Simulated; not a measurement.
# AlC3: single points about a listed cell

Aim: see how energy, forces, stress and gap of AlC3 answer to moves of single atoms, random distortions, further strains and shifts, swapped elements, distortions that keep the symmetry. Nothing is relaxed unless a step says so.

Computed with an electronic-structure code (DFT PBEsol, scalar-relativistic, plane waves, PAW, unless a step's input says otherwise).

### Step 1. Starting point

The structure is cubic, space group Pm-3m (No. 221). The conventional cell has a = 3.208 Å, b = 3.208 Å, c = 3.208 Å, α = 90.00°, β = 90.00°, γ = 90.00°. Al (site symmetry m-3m) is surrounded by 12 C at 2.27 Å. C (site symmetry 4/mmm) is surrounded by 4 Al at 2.27 Å and 8 C at 2.27 Å.

Structure file:

```cif
data_structure
_symmetry_space_group_name_H-M 'P 1'
_symmetry_Int_Tables_number 1
_cell_length_a 3.2079
_cell_length_b 3.2079
_cell_length_c 3.2079
_cell_angle_alpha 90.000
_cell_angle_beta 90.000
_cell_angle_gamma 90.000
_cell_volume 33.01
loop_
_atom_site_label
_atom_site_type_symbol
_atom_site_fract_x
_atom_site_fract_y
_atom_site_fract_z
_atom_site_occupancy
Al1 Al 0.00000 0.00000 0.00000 1
C1 C 0.00000 0.50000 0.50000 1
C2 C 0.50000 0.00000 0.50000 1
C3 C 0.50000 0.50000 0.00000 1
```

The structure comes from the Materials Project (structure only).

### Step 2. Substitution of an element, cell strained: Al → Ga, first probe

The change: Ga takes all sites of Al, and lengths are scaled by 1.002 as a first guess of the size; strain xx, yy, zz, yz, xz, xy = +0.6, +0.6, +0.6, +0.0, +0.0, +0.0 %.

Input file input.yaml:

```yaml
crystal:
  lattice:
    - [3.2315036198, 0.0, 0.0]
    - [0.0, 3.2315036198, 0.0]
    - [0.0, 0.0, 3.2315036198]
  atoms:
    - { symbol: Ga, position: [0.0, 0.0, 0.0] }
    - { symbol: C, position: [0.0, 0.5, 0.5] }
    - { symbol: C, position: [0.5, 0.0, 0.5] }
    - { symbol: C, position: [0.5, 0.5, 0.0] }
basis:
  ecutwfc: 420
kpoints:
  mp_grid: { grid: [6, 6, 6] }
hamiltonian:
  xc: pbesol
scf:
  occupations: { method: gaussian, width: 0.1 }
output:
  forces: true
  stress: true
  eigenvalues: true
```

The run is started by

```console
dft run input.yaml --threads 1 --pin off --max-ram 1331MiB --backend cpu --events-out ev --progress --plain --runs-dir out
```

Log, cut to the lines that bear on the results:

```text
Warning: RAYON_NUM_THREADS=1 ignored (pool sized by the plan → 1); use --threads N
[...]
Pseudopotentials: kind: paw
Pseudopotential: Ga, paw, valence charge 13, recommended cutoff 420 eV (normal), Ga.paw
Pseudopotential: C, paw, valence charge 4, recommended cutoff 420 eV (normal), C.paw
Functional definition: PBEsol
[...]
Crystal: 4 atoms, lattice volume = 33.745 Å³
Basis set: ecut = 420 eV, 691 PW (Γ), exchange–correlation on 48×48×48 points (8 copies of the dense FFT grid, shifted against one another)
Bands: 17, of which v1, the nominal top of the filled ones, is band 13 counted from 1 (12 counted from 0)
Symmetry: 48 space group operations
Space group: Pm-3m (ITA 221), of the structure as read, at distance tolerance 3.2e-5 Å
k-points: 20 of 216
[...]
SCF iter   1: F=—  HF=-4470.639133 eV  |F-HF|=—  |Δ(HF+E_count)|=         —  Δρ=1.03e-2  dr2=3.50e-2  ethr=1.77e-3  ⟨swp⟩=4.2  Hψ=1449  notcnv=0
[...]
SCF iter   6: F=-4470.626295 eV  HF=-4470.626295 eV  |F-HF|=1.50e-9  |Δ(HF+E_count)|=   2.64e-7  Δρ=5.98e-6  dr2=4.67e-9  ethr=4.00e-10  ⟨swp⟩=5.0  Hψ=1166  notcnv=0
[...]
SCF converged after 6 iterations
Free energy (F): -4470.626295 eV
[...]
E sigma→0 (E₀):  -4470.625265 eV
Entropy (-TS):   -0.002061 eV (-0.515 meV/atom)
Fermi energy:    12.476672 eV
[...]
--- Forces (eV/Å), atoms counted from 1 ---
  atom   1  Ga    -0.00000000     0.00000000    -0.00000000
  atom   2  C      0.00000000    -0.00000000     0.00000000
  atom   3  C     -0.00000000    -0.00000000    -0.00000000
  atom   4  C     -0.00000000    -0.00000000    -0.00000000
[...]
--- Stress (GPa, compression-positive) ---
        9.247847      -0.000000       0.000000
       -0.000000       9.247847       0.000000
        0.000000       0.000000       9.247847
  P = ⅓ Tr σ = 9.2478 GPa (92.478 kbar)
--- Band table (eV; the first three rows and the last of 20) ---
  k-point 0: bands = ["-5.0306", "-2.7098", "-2.7098", "-2.4411", "-2.4411", "-2.4411", "6.5211", "6.5211", "6.5746", "6.5746", "6.5746", "12.7180", "13.8500", "13.8500", "13.8500", "16.6631", "16.6631"]
[...]
```

It took 2.9 s on 1 thread of an x86-64 CPU, shared host; peak memory 0.3 GiB.

### Step 3. One element swapped, cell strained: Al → Ga

input.yaml: that of step 2 with these lines changed.

```diff
@@ -13,3 +13,3 @@
 kpoints:
-  mp_grid: { grid: [6, 6, 6] }
+  mp_grid: { grid: [14, 14, 14] }
 hamiltonian:
```

The run is started by

```console
dft run input.yaml --threads 1 --pin off --max-ram 1331MiB --backend cpu --events-out ev --progress --plain --runs-dir out
```

Log, cut to the lines that bear on the results:

```text
Warning: RAYON_NUM_THREADS=1 ignored (pool sized by the plan → 1); use --threads N
[...]
[... 4 set-up lines as earlier in the session ...]
[...]
Crystal: 4 atoms, lattice volume = 33.745 Å³
Basis set: ecut = 420 eV, 691 PW (Γ), exchange–correlation on 48×48×48 points (8 copies of the dense FFT grid, shifted against one another)
Bands: 17, of which v1, the nominal top of the filled ones, is band 13 counted from 1 (12 counted from 0)
[... 2 set-up lines as earlier in the session ...]
k-points: 120 of 2744
[...]
SCF iter   1: F=—  HF=-4470.568922 eV  |F-HF|=—  |Δ(HF+E_count)|=         —  Δρ=1.31e-2  dr2=4.14e-2  ethr=1.77e-3  ⟨swp⟩=4.2  Hψ=8715  notcnv=0
[...]
SCF iter   6: F=-4470.554237 eV  HF=-4470.554238 eV  |F-HF|=7.12e-8  |Δ(HF+E_count)|=   6.82e-7  Δρ=1.36e-5  dr2=7.92e-8  ethr=4.00e-10  ⟨swp⟩=3.3  Hψ=8410  notcnv=0
[...]
SCF converged after 6 iterations
Free energy (F): -4470.554237 eV
[...]
E sigma→0 (E₀):  -4470.549842 eV
Entropy (-TS):   -0.008792 eV (-2.198 meV/atom)
Fermi energy:    12.640099 eV
[...]
--- Forces (eV/Å), atoms counted from 1 ---
  atom   1  Ga    -0.00000000     0.00000000     0.00000000
  atom   2  C      0.00000000     0.00000000     0.00000000
  atom   3  C      0.00000000     0.00000000     0.00000000
  atom   4  C      0.00000000     0.00000000     0.00000000
[...]
--- Stress (GPa, compression-positive) ---
        9.832108       0.000000       0.000000
        0.000000       9.832108       0.000000
        0.000000       0.000000       9.832108
  P = ⅓ Tr σ = 9.8321 GPa (98.321 kbar)
--- Band table (eV; the first three rows and the last of 120) ---
  k-point 0: bands = ["-5.0292", "-2.7511", "-2.7511", "-2.4826", "-2.4826", "-2.4826", "6.5195", "6.5195", "6.5789", "6.5789", "6.5789", "12.7221", "13.8402", "13.8402", "13.8402", "16.6837", "16.6837"]
[...]
```

It took 9.5 s on 1 thread of an x86-64 CPU, shared host; peak memory 0.36 GiB.

### Step 4. A single atom displaced

What differs from the listed cell: atom 3 (C) moved by 0.38 Å.

Input file input.yaml:

```yaml
crystal:
  lattice:
    - [3.207929, 0.0, 0.0]
    - [0.0, 3.207929, 0.0]
    - [0.0, 0.0, 3.207929]
  atoms:
    - { symbol: Al, position: [0.0, 0.0, 0.0] }
    - { symbol: C, position: [0.0, 0.5, 0.5] }
    - { symbol: C, position: [0.616897849, 0.0, 0.5] }
    - { symbol: C, position: [0.5, 0.5, 0.0] }
basis:
  ecutwfc: 420
kpoints:
  mp_grid: { grid: [12, 12, 12] }
hamiltonian:
  xc: pbesol
scf:
  occupations: { method: gaussian, width: 0.1 }
output:
  forces: true
  stress: true
  eigenvalues: true
```

The run is started by

```console
dft run input.yaml --threads 1 --pin off --max-ram 1331MiB --backend cpu --events-out ev --progress --plain --runs-dir out
```

Log, cut to the lines that bear on the results:

```text
Warning: RAYON_NUM_THREADS=1 ignored (pool sized by the plan → 1); use --threads N
[...]
[... 1 set-up line as earlier in the session ...]
Pseudopotential: Al, paw, valence charge 3, recommended cutoff 420 eV (normal), Al.paw
[... 2 set-up lines as earlier in the session ...]
[...]
Crystal: 4 atoms, lattice volume = 33.012 Å³
Basis set: ecut = 420 eV, 619 PW (Γ), exchange–correlation on 48×48×48 points (8 copies of the dense FFT grid, shifted against one another)
Bands: 12, of which v1, the nominal top of the filled ones, is band 8 counted from 1 (7 counted from 0)
Symmetry: 4 space group operations
Space group: Pmm2 (ITA 25), of the structure as read, at distance tolerance 3.2e-5 Å
k-points: 343 of 1728 (time reversal used)
[...]
SCF iter   1: F=—  HF=-1254.112343 eV  |F-HF|=—  |Δ(HF+E_count)|=         —  Δρ=1.22e-2  dr2=3.88e-2  ethr=1.77e-3  ⟨swp⟩=5.6  Hψ=25132  notcnv=0
[...]
SCF iter   6: F=-1254.099956 eV  HF=-1254.099956 eV  |F-HF|=2.97e-9  |Δ(HF+E_count)|=   4.21e-8  Δρ=4.50e-6  dr2=5.43e-9  ethr=6.67e-10  ⟨swp⟩=5.4  Hψ=17571  notcnv=0
[...]
SCF converged after 6 iterations
Free energy (F): -1254.099956 eV
[...]
E sigma→0 (E₀):  -1254.095781 eV
Entropy (-TS):   -0.008351 eV (-2.088 meV/atom)
Fermi energy:    11.009935 eV
[...]
--- Forces (eV/Å), atoms counted from 1 ---
  atom   1  Al     1.51631185     0.00000000     0.00000000
  atom   2  C     -0.80989143     0.00000000     0.00000000
  atom   3  C      0.42098042     0.00000000     0.00000000
  atom   4  C     -1.12739824     0.00000000     0.00000000
[...]
--- Stress (GPa, compression-positive) ---
       -8.207571       0.000000       0.000000
        0.000000      -5.493762       0.000000
        0.000000       0.000000      14.090131
  P = ⅓ Tr σ = 0.1296 GPa (1.296 kbar)
--- Band table (eV; the first three rows and the last of 343) ---
  k-point 0: bands = ["-6.6787", "3.2168", "4.5267", "4.6919", "4.8241", "6.2909", "11.2853", "12.0915", "12.3090", "13.6447", "14.8075", "15.5477"]
[...]
```

Wall time 25 s (1 thread of an x86-64 CPU, shared host); peak memory 0.46 GiB.

### Step 5. Random moves and strain, cell strained

The change: strain xx, yy, zz, yz, xz, xy = -1.8, -2.3, -2.6, +0.5, -1.0, +0.6 %; atoms moved by 0.25 Å root mean square, at most 0.29 Å.

Input file input.yaml:

```yaml
crystal:
  lattice:
    - [3.1485823135, 0.0196966841, -0.03207929]
    - [0.0196966841, 3.1348523774, 0.0163604379]
    - [-0.03207929, 0.0163604379, 3.1256777004]
  atoms:
    - { symbol: Al, position: [-0.032338621, 0.0548889954, -0.0381959825] }
    - { symbol: C, position: [0.0097975984, 0.5793876672, 0.496904545] }
    - { symbol: C, position: [0.5395769358, -0.0494774043, 0.51742869] }
    - { symbol: C, position: [0.4829640868, 0.4152038589, 0.0238627476] }
basis:
  ecutwfc: 420
kpoints:
  mp_grid: { grid: [12, 12, 12] }
hamiltonian:
  xc: pbesol
scf:
  occupations: { method: gaussian, width: 0.1 }
output:
  forces: true
  stress: true
  eigenvalues: true
```

The run is started by

```console
dft run input.yaml --threads 1 --pin off --max-ram 1331MiB --backend cpu --events-out ev --progress --plain --runs-dir out
```

Log, cut to the lines that bear on the results:

```text
Warning: RAYON_NUM_THREADS=1 ignored (pool sized by the plan → 1); use --threads N
[...]
[... 4 set-up lines as earlier in the session ...]
[...]
Crystal: 4 atoms, lattice volume = 30.846 Å³
Basis set: ecut = 420 eV, 615 PW (Γ), exchange–correlation on 48×48×48 points (8 copies of the dense FFT grid, shifted against one another)
Bands: 12, of which v1, the nominal top of the filled ones, is band 8 counted from 1 (7 counted from 0)
Symmetry: 1 space group operations
Space group: P1 (ITA 1), of the structure as read, at distance tolerance 3.1e-5 Å
k-points: 868 of 1728 (time reversal used)
[...]
SCF iter   1: F=—  HF=-1254.239712 eV  |F-HF|=—  |Δ(HF+E_count)|=         —  Δρ=1.07e-2  dr2=2.42e-2  ethr=1.77e-3  ⟨swp⟩=5.7  Hψ=65594  notcnv=0
[...]
SCF iter   6: F=-1254.231336 eV  HF=-1254.231336 eV  |F-HF|=6.90e-9  |Δ(HF+E_count)|=   1.90e-8  Δρ=5.27e-6  dr2=9.96e-9  ethr=6.46e-10  ⟨swp⟩=3.7  Hψ=48648  notcnv=0
[...]
SCF converged after 6 iterations
Free energy (F): -1254.231336 eV
[...]
E sigma→0 (E₀):  -1254.226937 eV
Entropy (-TS):   -0.008798 eV (-2.199 meV/atom)
Fermi energy:    11.932522 eV
[...]
--- Forces (eV/Å), atoms counted from 1 ---
  atom   1  Al     1.90083463    -0.35400178     1.11713411
  atom   2  C      0.22078281     2.11460632    -0.80662203
  atom   3  C     -0.86223641    -1.71482998    -1.62444703
  atom   4  C     -1.25941489    -0.04575152     1.31392924
[...]
--- Stress (GPa, compression-positive) ---
       20.972189      -0.142783       6.745356
       -0.142782       5.007227       8.749226
        6.745355       8.749225      23.645048
  P = ⅓ Tr σ = 16.5415 GPa (165.415 kbar)
--- Band table (eV; the first three rows and the last of 868) ---
  k-point 0: bands = ["-6.4098", "3.3630", "4.7616", "5.5588", "6.0181", "7.7120", "11.6234", "12.7510", "13.4041", "15.1650", "15.7836", "16.3848"]
[...]
```

Wall time 59 s (1 thread of an x86-64 CPU, shared host); peak memory 0.67 GiB.

Sizes of the forces (eV/Å): Al1 2.23, C2 2.27, C3 2.51, C4 1.82.

[end of part 1 of 2]
